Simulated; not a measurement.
# NaIO3: other elements on the same sites, part 2 of 3

The structure type of NaIO3 is kept and its elements are changed: Na → K, O → Se. Wanted are volume, gap and formation energy of each.

DFT r2SCAN, scalar-relativistic, plane waves, PAW. The steps go on from the part before.

### Step 4. Rough relaxation on the coarse mesh (KSe3I)

input.yaml reads:

```yaml
crystal:
  lattice:
    - [2.4397060167, -5.1248587885, 0.0]
    - [2.4397060167, 5.1248587885, 0.0]
    - [0.0, 0.0, 7.0978754242]
  atoms:
    - { symbol: K, position: [0.0, 0.0, 0.0] }
    - { symbol: I, position: [0.5, 0.5, 0.5] }
    - { symbol: Se, position: [0.0, 0.0, 0.5] }
    - { symbol: Se, position: [0.0, 0.5, 0.0] }
    - { symbol: Se, position: [0.5, 0.0, 0.0] }
basis:
  ecutwfc: 500
kpoints:
  mp_grid: { grid: [4, 4, 4] }
hamiltonian:
  xc: r2scan
scf:
  occupations: { method: gaussian, width: 0.1 }
output:
  forces: true
  stress: true
  eigenvalues: true
relax:
  adjacent_minimum: "off"
  f_tol: 0.05
  max_steps: 60
  cell: { stress_tol: 0.5 }
```

Command:

```sh
$ dft run input.yaml --threads 1 --pin off --max-ram 2560MiB --backend cpu --events-out ev --progress --plain --runs-dir out
```

Standard output:

```text
Warning: RAYON_NUM_THREADS=1 ignored (pool sized by the plan → 1); use --threads N
Engine: dft, x86_64-unknown-linux-gnu
Pseudopotentials: kind: paw
Pseudopotential: K, paw, valence charge 9, recommended cutoff 500 eV (meta_gga), K.paw
Pseudopotential: I, paw, valence charge 17, recommended cutoff 500 eV (meta_gga), I.paw
Pseudopotential: Se, paw, valence charge 16, recommended cutoff 500 eV (meta_gga), Se.paw
Functional definition: r2SCAN
  parameter k0 = 0.174
  parameter k1 = 0.065
  parameter a1 = 4.9479
  exchange = r2scan_x(k0 = k0, k1 = k1, a1 = a1)
  correlation = r2scan_c
Crystal: 5 atoms, lattice volume = 177.492 Å³
Basis set: ecut = 500 eV, 4519 PW (Γ), exchange–correlation on 180×180×216 points (64 copies of the dense FFT grid, shifted against one another)
Bands: 45, of which v1, the nominal top of the filled ones, is band 37 counted from 1 (36 counted from 0)
Symmetry: 8 space group operations
Space group: Cmmm (ITA 65), of the structure as read, at distance tolerance 5.6e-5 Å
k-points: 21 of 64
Non-local potential: K, projectors of the file, l = 0: 3, l = 1: 2, l = 2: 2
Non-local potential: I, projectors of the file, l = 0: 2, l = 1: 2, l = 2: 2, l = 3: 2
Non-local potential: Se, projectors of the file, l = 0: 2, l = 1: 2, l = 2: 3, l = 3: 1
PAW form: soft (Blöchl's): semilocal exchange-correlation on the pseudo side does not see the compensation charge
PAW frozen core: K, regenerated for the run's functional (the file was generated under x = pbe(κ = 0.804, μ = 0.2195149727645171), c = pbe(β = 0.06672455060314922))
PAW frozen core: I, regenerated for the run's functional (the file was generated under x = pbe(κ = 0.804, μ = 0.2195149727645171), c = pbe(β = 0.06672455060314922))
PAW frozen core: Se, regenerated for the run's functional (the file was generated under x = pbe(κ = 0.804, μ = 0.2195149727645171), c = pbe(β = 0.06672455060314922))
PAW one-centre angular grid: K, 302 points (default); XC on 160 Gauss nodes
PAW one-centre angular grid: I, 590 points (default); XC on 160 Gauss nodes
PAW one-centre angular grid: Se, 590 points (default); XC on 160 Gauss nodes
Initial density: superposition of atomic densities (neutral atoms: chi_scale 0, normalization atom), corrected by the library's trained network
Initial wavefunctions: pseudopotential atomic-orbital guess
Functional: x = r2scan, c = r2scan; τ floored in thin density (d = 2e-4 eV/Å³)
SCF iter   1: F=—  HF=-25503.290550 eV  |F-HF|=—  |Δ(HF+E_count)|=         —  Δρ=5.91e-3  dr2=6.18e-2  dr2_τ=1.53e-2  ethr=1.77e-3  ⟨swp⟩=7.9  Hψ=4131  notcnv=0  defer=11
preconditioner: auto → LDOS  [metal: Δε(μ)=0.015 eV  Ē_g=12.281 eV  σ=0.100 eV  W_gap=0.09  n_scr=38 (ndim 8)  ℏωp=15.8 eV  f_vac=0.247  D(μ)=11.15/eV (n_scr^D=112)  β→1.0]
SCF iter   2: F=—  HF=-25503.317662 eV  |F-HF|=—  |Δ(HF+E_count)|=   2.71e-2  Δρ=2.63e-3  dr2=2.29e-2  dr2_τ=3.29e-4  ethr=8.35e-5  ⟨swp⟩=2.1  Hψ=2000  notcnv=0  defer=61
SCF iter   3: F=—  HF=-25503.316814 eV  |F-HF|=—  |Δ(HF+E_count)|=   8.48e-4  Δρ=1.20e-3  dr2=8.35e-3  dr2_τ=2.21e-5  ethr=3.09e-5  ⟨swp⟩=2.0  Hψ=1613  notcnv=0  defer=61
SCF iter   4: F=—  HF=-25503.316833 eV  |F-HF|=—  |Δ(HF+E_count)|=   1.93e-5  Δρ=5.28e-4  dr2=7.31e-4  dr2_τ=4.90e-5  ethr=1.13e-5  ⟨swp⟩=2.0  Hψ=1656  notcnv=0  defer=61
SCF iter   5: F=—  HF=-25503.316672 eV  |F-HF|=—  |Δ(HF+E_count)|=   1.61e-4  Δρ=2.14e-4  dr2=1.47e-4  dr2_τ=9.26e-7  ethr=9.88e-7  ⟨swp⟩=2.0  Hψ=1648  notcnv=0  defer=61
SCF iter   6: F=—  HF=-25503.316653 eV  |F-HF|=—  |Δ(HF+E_count)|=   1.96e-5  Δρ=1.13e-4  dr2=4.07e-5  dr2_τ=2.81e-7  ethr=1.98e-7  ⟨swp⟩=2.0  Hψ=991  notcnv=0  defer=61
SCF iter   7: F=—  HF=-25503.316679 eV  |F-HF|=—  |Δ(HF+E_count)|=   2.61e-5  Δρ=4.98e-5  dr2=8.54e-6  dr2_τ=4.29e-8  ethr=5.50e-8  ⟨swp⟩=1.4  Hψ=894  notcnv=0  defer=61
SCF iter   8: F=—  HF=-25503.316677 eV  |F-HF|=—  |Δ(HF+E_count)|=   2.21e-6  Δρ=1.20e-5  dr2=3.68e-7  dr2_τ=7.16e-9  ethr=1.15e-8  ⟨swp⟩=2.0  Hψ=1563  notcnv=0  defer=61
SCF iter   9: F=—  HF=-25503.316677 eV  |F-HF|=—  |Δ(HF+E_count)|=   5.69e-8  Δρ=6.40e-6  dr2=2.36e-7  dr2_τ=2.53e-9  ethr=1.35e-10  ⟨swp⟩=12.0  Hψ=4424  notcnv=0
SCF iter  10: F=-25503.316677 eV  HF=-25503.316677 eV  |F-HF|=6.25e-8  |Δ(HF+E_count)|=   9.95e-9  Δρ=3.45e-6  dr2=7.02e-8  dr2_τ=1.65e-9  ethr=1.35e-10  ⟨swp⟩=2.8  Hψ=3477  notcnv=0
SCF 1 converged in 10 iterations: F = -25503.316677 eV  dr2 = 7.02e-8
relax step   1: F+E_penalty+E_count = -25503.31667659 eV  Δ(F+E_penalty+E_count) = +0.000e0 eV  max|allowed force component| = 3.542e-29 eV/Å  Δτ_max = 0.0000 Å  P = +8.682 GPa  Ω = 177.492 Å³  (10 SCF iters, dr2 threshold 1.00e-7 eV, accepted)
Crystal: 5 atoms, lattice volume = 193.215 Å³
Basis set: ecut = 500 eV, 4899 PW (Γ), exchange–correlation on 180×180×216 points (64 copies of the dense FFT grid, shifted against one another)
Initial density: handed on by an earlier stage of this run
Initial wavefunctions: those handed on with the density
iter 1 solved again at ethr=1.38e-3 eV; its pass at ethr=3.10e-3 eV (dr2=1.02e0 eV) is discarded
SCF iter   1: F=—  HF=-25504.076228 eV  |F-HF|=—  |Δ(HF+E_count)|=         —  Δρ=1.12e-2  dr2=1.02e0  dr2_τ=1.03e-1  ethr=1.38e-3  ⟨swp⟩=2.7  Hψ=5363  notcnv=0  defer=1
preconditioner: auto → LDOS  [metal: Δε(μ)=0.020 eV  Ē_g=11.752 eV  σ=0.100 eV  W_gap=0.11  n_scr=38 (ndim 8)  ℏωp=15.1 eV  f_vac=0.276  D(μ)=11.01/eV (n_scr^D=104)  β→1.0]
SCF iter   2: F=—  HF=-25504.293251 eV  |F-HF|=—  |Δ(HF+E_count)|=   2.17e-1  Δρ=6.20e-3  dr2=7.99e-2  dr2_τ=8.06e-3  ethr=1.38e-3  ⟨swp⟩=3.2  Hψ=1415  notcnv=0  defer=6
SCF iter   3: F=—  HF=-25504.293729 eV  |F-HF|=—  |Δ(HF+E_count)|=   4.79e-4  Δρ=2.21e-3  dr2=1.41e-2  dr2_τ=1.48e-4  ethr=1.08e-4  ⟨swp⟩=2.0  Hψ=1515  notcnv=0  defer=32
SCF iter   4: F=—  HF=-25504.291191 eV  |F-HF|=—  |Δ(HF+E_count)|=   2.54e-3  Δρ=5.83e-4  dr2=1.00e-3  dr2_τ=2.82e-5  ethr=1.91e-5  ⟨swp⟩=2.0  Hψ=1140  notcnv=0  defer=32
SCF iter   5: F=—  HF=-25504.291421 eV  |F-HF|=—  |Δ(HF+E_count)|=   2.29e-4  Δρ=2.65e-4  dr2=2.30e-4  dr2_τ=3.37e-6  ethr=1.36e-6  ⟨swp⟩=2.0  Hψ=1663  notcnv=0  defer=32
SCF iter   6: F=—  HF=-25504.291335 eV  |F-HF|=—  |Δ(HF+E_count)|=   8.55e-5  Δρ=1.12e-4  dr2=4.53e-5  dr2_τ=4.55e-7  ethr=3.11e-7  ⟨swp⟩=2.0  Hψ=1667  notcnv=0  defer=33
SCF iter   7: F=—  HF=-25504.291339 eV  |F-HF|=—  |Δ(HF+E_count)|=   3.62e-6  Δρ=3.97e-5  dr2=3.06e-6  dr2_τ=6.86e-8  ethr=6.12e-8  ⟨swp⟩=2.0  Hψ=1568  notcnv=0  defer=34
SCF iter   8: F=-25504.291338 eV  HF=-25504.291338 eV  |F-HF|=2.16e-8  |Δ(HF+E_count)|=   1.05e-6  Δρ=1.06e-5  dr2=2.25e-7  dr2_τ=3.15e-9  ethr=6.76e-10  ⟨swp⟩=12.5  Hψ=4861  notcnv=0
SCF 2 converged in 8 iterations: F = -25504.291338 eV  dr2 = 2.25e-7
relax step   2: F+E_penalty+E_count = -25504.29133773 eV  Δ(F+E_penalty+E_count) = -9.747e-1 eV  max|allowed force component| = 7.593e-30 eV/Å  Δτ_max = 0.0000 Å  P = +3.728 GPa  Ω = 193.215 Å³  energy of the carried Pulay correction = -1.050e-3 eV  (8 SCF iters, dr2 threshold 5.00e-7 eV, accepted)
Crystal: 5 atoms, lattice volume = 204.328 Å³
Basis set: ecut = 500 eV, 5165 PW (Γ), exchange–correlation on 180×180×216 points (64 copies of the dense FFT grid, shifted against one another)
iter 1 solved again at ethr=6.38e-4 eV; its pass at ethr=3.10e-3 eV (dr2=4.72e-1 eV) is discarded
SCF iter   1: F=—  HF=-25504.520254 eV  |F-HF|=—  |Δ(HF+E_count)|=         —  Δρ=6.80e-3  dr2=4.72e-1  dr2_τ=5.67e-2  ethr=6.38e-4  ⟨swp⟩=2.5  Hψ=5511  notcnv=0
preconditioner: auto → LDOS  [metal: Δε(μ)=0.020 eV  Ē_g=11.588 eV  σ=0.100 eV  W_gap=0.11  n_scr=48 (ndim 8)  ℏωp=14.7 eV  f_vac=0.281  D(μ)=10.62/eV (n_scr^D=104)  β→1.0]
SCF iter   2: F=—  HF=-25504.656700 eV  |F-HF|=—  |Δ(HF+E_count)|=   1.36e-1  Δρ=2.10e-3  dr2=1.39e-2  dr2_τ=2.04e-3  ethr=6.38e-4  ⟨swp⟩=2.9  Hψ=1128  notcnv=0
SCF iter   3: F=—  HF=-25504.658345 eV  |F-HF|=—  |Δ(HF+E_count)|=   1.64e-3  Δρ=1.15e-3  dr2=3.70e-3  dr2_τ=4.26e-5  ethr=1.88e-5  ⟨swp⟩=2.0  Hψ=1732  notcnv=0  defer=1
SCF iter   4: F=—  HF=-25504.657404 eV  |F-HF|=—  |Δ(HF+E_count)|=   9.41e-4  Δρ=2.59e-4  dr2=2.53e-4  dr2_τ=3.22e-6  ethr=5.00e-6  ⟨swp⟩=2.0  Hψ=1733  notcnv=0  defer=1
SCF iter   5: F=—  HF=-25504.657440 eV  |F-HF|=—  |Δ(HF+E_count)|=   3.58e-5  Δρ=5.39e-5  dr2=1.57e-5  dr2_τ=5.69e-7  ethr=3.42e-7  ⟨swp⟩=2.0  Hψ=1144  notcnv=0  defer=1
SCF iter   6: F=—  HF=-25504.657442 eV  |F-HF|=—  |Δ(HF+E_count)|=   1.58e-6  Δρ=2.41e-5  dr2=2.43e-6  dr2_τ=3.31e-8  ethr=2.12e-8  ⟨swp⟩=2.0  Hψ=1565  notcnv=0  defer=1
SCF iter   7: F=-25504.657442 eV  HF=-25504.657442 eV  |F-HF|=2.77e-8  |Δ(HF+E_count)|=   1.84e-7  Δρ=5.90e-6  dr2=1.33e-7  dr2_τ=2.58e-9  ethr=6.76e-10  ⟨swp⟩=10.7  Hψ=4827  notcnv=0
SCF 3 converged in 7 iterations: F = -25504.657442 eV  dr2 = 1.33e-7
relax step   3: F+E_penalty+E_count = -25504.65744174 eV  Δ(F+E_penalty+E_count) = -3.661e-1 eV  max|allowed force component| = 1.160e-29 eV/Å  Δτ_max = 0.0000 Å  P = +1.234 GPa  Ω = 204.328 Å³  energy of the carried Pulay correction = -1.742e-3 eV  (7 SCF iters, dr2 threshold 5.00e-7 eV, accepted)
[... 11 lines left out ...]
relax step   4: F+E_penalty+E_count = -25504.79351612 eV  Δ(F+E_penalty+E_count) = -1.361e-1 eV  max|allowed force component| = 1.578e-30 eV/Å  Δτ_max = 0.0000 Å  P = +0.289 GPa  Ω = 210.750 Å³  energy of the carried Pulay correction = -2.124e-3 eV  (6 SCF iters, dr2 threshold 5.00e-7 eV, accepted)
[... 13 lines left out ...]
relax step   5: F+E_penalty+E_count = -25504.84634862 eV  Δ(F+E_penalty+E_count) = -5.283e-2 eV  max|allowed force component| = 5.049e-30 eV/Å  Δτ_max = 0.0000 Å  P = +0.022 GPa  Ω = 214.984 Å³  energy of the carried Pulay correction = -2.366e-3 eV  (8 SCF iters, dr2 threshold 5.00e-7 eV, accepted)
Basis set: ecut = 500 eV, 5459 PW (Γ), exchange–correlation on 200×200×200 points (64 copies of the dense FFT grid, shifted against one another)
Initial wavefunctions: pseudopotential atomic-orbital guess (no wavefunctions were taken with the density)
iter 1 solved again at ethr=3.00e-7 eV; its pass at ethr=3.10e-3 eV (dr2=2.22e-4 eV) is discarded
SCF iter   1: F=—  HF=-25504.819291 eV  |F-HF|=—  |Δ(HF+E_count)|=         —  Δρ=9.55e-4  dr2=1.26e-4  dr2_τ=3.42e-5  ethr=3.00e-7  ⟨swp⟩=3.0  Hψ=6219  notcnv=0
preconditioner: auto → LDOS  [metal: Δε(μ)=0.050 eV  Ē_g=11.607 eV  σ=0.100 eV  W_gap=0.26  n_scr=44 (ndim 8)  ℏωp=14.3 eV  f_vac=0.289  D(μ)=8.16/eV (n_scr^D=62)  β→1.0]
SCF iter   2: F=—  HF=-25504.850176 eV  |F-HF|=—  |Δ(HF+E_count)|=   3.09e-2  Δρ=1.28e-4  dr2=7.46e-5  dr2_τ=1.81e-6  ethr=1.71e-7  ⟨swp⟩=3.0  Hψ=1677  notcnv=0
SCF iter   3: F=—  HF=-25504.850171 eV  |F-HF|=—  |Δ(HF+E_count)|=   4.99e-6  Δρ=6.17e-5  dr2=9.92e-6  dr2_τ=1.85e-6  ethr=1.01e-7  ⟨swp⟩=2.0  Hψ=1114  notcnv=0
SCF iter   4: F=—  HF=-25504.850196 eV  |F-HF|=—  |Δ(HF+E_count)|=   2.49e-5  Δρ=2.19e-5  dr2=1.84e-6  dr2_τ=5.99e-8  ethr=1.34e-8  ⟨swp⟩=2.0  Hψ=1253  notcnv=0
SCF iter   5: F=—  HF=-25504.850144 eV  |F-HF|=—  |Δ(HF+E_count)|=   5.19e-5  Δρ=6.36e-6  dr2=8.46e-8  dr2_τ=2.29e-9  ethr=2.49e-9  ⟨swp⟩=2.0  Hψ=1187  notcnv=0
SCF iter   6: F=—  HF=-25504.850144 eV  |F-HF|=—  |Δ(HF+E_count)|=   3.56e-8  Δρ=1.66e-6  dr2=9.90e-9  dr2_τ=2.55e-10  ethr=1.14e-10  ⟨swp⟩=2.0  Hψ=1516  notcnv=0
SCF iter   7: F=-25504.850144 eV  HF=-25504.850144 eV  |F-HF|=6.69e-10  |Δ(HF+E_count)|=   9.17e-9  Δρ=5.94e-7  dr2=1.10e-9  dr2_τ=3.12e-11  ethr=6.76e-12  ⟨swp⟩=7.4  Hψ=4028  notcnv=0
SCF 6 converged in 7 iterations: F = -25504.850144 eV  dr2 = 1.10e-9
relax step   6: F+E_penalty+E_count = -25504.85014425 eV  Δ(F+E_penalty+E_count) = -3.796e-3 eV  max|allowed force component| = 6.193e-30 eV/Å  Δτ_max = 0.0000 Å  P = +0.028 GPa  Ω = 214.984 Å³  stress off target by 2.70e-1 GPa  SCF on the basis re-selected at this cell (its energy is not comparable with the rows above)  (7 SCF iters)
basis re-selected at this cell: Δ(F+E_penalty+E_count) = -3.796e-3 eV, ΔP = +0.006 GPa vs the last step (what re-selecting the basis moved, of the pressure what is left beyond the Pulay correction that the steps carried, after the strain that the cell walked since its last selection, with what the two solves' SCF thresholds leave and, on support functions, any second-order correction that the steps lacked; it is no measure of the basis error at this ecutwfc). The dense FFT grid was sized anew with the basis: this SCF ran on 50×50×50 points, the steps before it on 45×45×54, so part of this shift can come from that change (see relax.cell in the input reference). This SCF's stress stands 2.70e-1 GPa from its target on what of the cell is left free (relax.cell.stress_tol is 5.00e-1 GPa) and its largest allowed force component is 6.19e-30 eV/Å (relax.f_tol is 5.00e-2 eV/Å): within both
SCF converged after 7 iterations
Free energy (F): -25504.850144 eV
Harris-Foulkes:  -25504.850144 eV  (|F-HF|=6.69e-10)
Internal energy: -25504.809303 eV  (E = F + TS)
E sigma→0 (E₀):  -25504.829724 eV
Entropy (-TS):   -0.040841 eV (-8.168 meV/atom)
Fermi energy:    2.257907 eV
--- Per-component energies (eV) ---
  E_band       = -2004.626350
  E_kinetic    = 792.871230
  E_local      = -12533.076400  (includes V_loc(G=0)·N_el)
  E_nonlocal   = -1862.597762
  E_hartree    = 6016.391228
  E_xc         = -545.045283
  E_vxc        = -638.969995  (∫ρ·V_xc dr)
  E_paw        = -11401.387862  (= ΣΔE_a)
  E_vpaw       = 167.871820  (= ΣTr[D̂ρ^β])
  E_aug_tail   = -0.000657  (compensation charges beyond the density's cutoff)
  E_vtau       = 36.491478  (kinetic-family band-sum trace: ∫τ·v_τ [+ j·A + Jᵃ·Aᵃ] dr)
  E_ewald      = -5966.546353
  E_core_change = -5.417443  (= ΣΔE_core)
  E_smearing   = -0.040841  (= −TS)
  E_closure    = 0.000000  (closes the sum)
  Σ components = -25504.850144   (vs F -25504.850144, Δ=0.00e0)
--- Forces (eV/Å), atoms counted from 1 ---
  atom   1  K      0.00000000    -0.00000000     0.00000000
  atom   2  I      0.00000000     0.00000000     0.00000000
  atom   3  Se     0.00000000     0.00000000     0.00000000
  atom   4  Se    -0.00000000     0.00000000     0.00000000
  atom   5  Se    -0.00000000     0.00000000     0.00000000
  max |Σ_I F_I| component: 8.87e-31 eV/Å
--- Stress (GPa, compression-positive) ---
        0.094544       0.000000       0.000000
        0.000000       0.259921      -0.000000
        0.000000      -0.000000      -0.270375
  P = ⅓ Tr σ = 0.0280 GPa (0.280 kbar)
--- Band table (eV; the first three rows and the last of 21) ---
  k-point 0: bands = ["-45.8296", "-45.8048", "-45.7887", "-45.7802", "-45.7137", "-45.6975", "-45.6681", "-45.6667", "-45.6515", "-45.6426", "-45.5713", "-45.5313", "-45.5068", "-45.4002", "-45.4001", "-43.7985", "-43.7433", "-43.7427", "-43.6044", "-43.6038", "-28.3252", "-11.9758", "-11.3678", "-11.0975", "-11.0690", "-11.0627", "-8.0785", "-8.0643", "-3.5628", "-2.4904", "-0.9065", "-0.6626", "0.2398", "0.3050", "2.4444", "2.6290", "2.6676", "2.8668", "5.9112", "7.1648", "7.8789", "8.2710", "8.4086", "8.6862", "8.8140"]
  k-point 1: bands = ["-45.8296", "-45.8048", "-45.7887", "-45.7802", "-45.7137", "-45.6975", "-45.6681", "-45.6667", "-45.6515", "-45.6426", "-45.5713", "-45.5313", "-45.5068", "-45.4002", "-45.4001", "-43.7985", "-43.7433", "-43.7427", "-43.6044", "-43.6038", "-28.3251", "-12.0061", "-11.3723", "-11.0972", "-11.0626", "-11.0288", "-8.0783", "-8.0501", "-3.5657", "-2.4890", "-0.9122", "-0.6098", "0.1555", "0.1723", "2.3487", "2.6133", "2.6585", "2.8510", "6.4382", "7.5084", "8.3044", "8.4101", "8.6077", "8.6834", "8.9452"]
  k-point 2: bands = ["-45.8296", "-45.8048", "-45.7887", "-45.7802", "-45.7137", "-45.6975", "-45.6681", "-45.6667", "-45.6515", "-45.6426", "-45.5713", "-45.5313", "-45.5068", "-45.4002", "-45.4001", "-43.7985", "-43.7433", "-43.7427", "-43.6044", "-43.6038", "-28.3251", "-12.0345", "-11.3753", "-11.0970", "-11.0625", "-10.9920", "-8.0781", "-8.0356", "-3.5685", "-2.4876", "-0.9173", "-0.5437", "0.0465", "0.0587", "2.2599", "2.5978", "2.6496", "2.8354", "7.2228", "7.9895", "8.4136", "8.6789", "8.9754", "9.0795", "9.2289"]
  k-point 20: bands = ["-45.8296", "-45.8048", "-45.7887", "-45.7802", "-45.7137", "-45.6975", "-45.6681", "-45.6667", "-45.6515", "-45.6426", "-45.5713", "-45.5313", "-45.5068", "-45.4002", "-45.4001", "-43.7985", "-43.7433", "-43.7427", "-43.6044", "-43.6038", "-28.3251", "-12.0320", "-11.6705", "-11.1069", "-10.9917", "-10.7027", "-8.0504", "-8.0374", "-3.5725", "-2.5442", "-1.1538", "-0.8843", "0.0657", "0.3869", "2.2788", "2.4966", "2.6672", "2.8445", "8.0230", "8.0479", "8.4007", "8.5590", "8.6807", "8.8913", "9.7396"]
--- Relaxed structure (5 steps of the walk, 5 accepted, 1 SCFs on fresh bases) ---
  F+E_penalty+E_count = -25504.85014425 eV   max|allowed force component| = 6.193e-30 eV/Å   (the final SCF, on the basis selected at the relaxed cell)
  cell:  # Å, volume = 214.9839 Å³
    - [2.643475818019369, -6.089198349279674, -3.298326465857409e-18]
    - [2.643475818019369, 6.089198349279674, -3.2983264658574e-18]
    - [-9.595873520312137e-18, 6.56760008114098e-33, 6.677908597731189]
  atoms:
    - { symbol: K, position: [3.919118915530234e-34, 4.696558399597903e-34, 2.2255236904124528e-67] }
    - { symbol: I, position: [0.5, 0.5, 0.5] }
    - { symbol: Se, position: [0.0, 0.0, 0.5] }
    - { symbol: Se, position: [-4.482314763592007e-37, 0.5, 4.81482486096809e-35] }
    - { symbol: Se, position: [0.5, -4.482314763592018e-37, 0.0] }
```

Wall time 78 s (1 thread of Intel Xeon 6975P-C (Granite Rapids), shared host); peak memory 1.2 GiB.

Step by step:

```csv
step,energy from step 1 (eV/cell),largest force component (eV/Å),pressure (GPa),volume (Å³)
1,0.0000,0.0000,8.68,177.49
2,-0.9747,0.0000,3.73,193.22
3,-1.3408,0.0000,1.23,204.33
4,-1.4768,0.0000,0.29,210.75
5,-1.5297,0.0000,0.02,214.98
6,-1.5335,0.0000,0.03,214.98
```

Step 1 is the start. Step 6 repeats the geometry before it on a plane-wave basis chosen anew for that cell, so its energy need not be comparable with the rows above.

Lengths and angles in the start's conventional setting:

|  | before | after | change |
| --- | --- | --- | --- |
| a (Å) | 4.879 | 5.287 | +8.4 % |
| b (Å) | 10.250 | 12.178 | +18.8 % |
| c (Å) | 7.098 | 6.678 | -5.9 % |
| volume (Å³/atom) | 35.50 | 43.00 | +21.1 % |
| shortest distance (Å) | 2.440 | 2.643 | +8.4 % |
| space group (0.01 Å) | Cmmm | Cmmm | same |

The run keeps the 8 symmetry operations of the start, so it could not have lowered the symmetry.

[end of part 2 of 3]
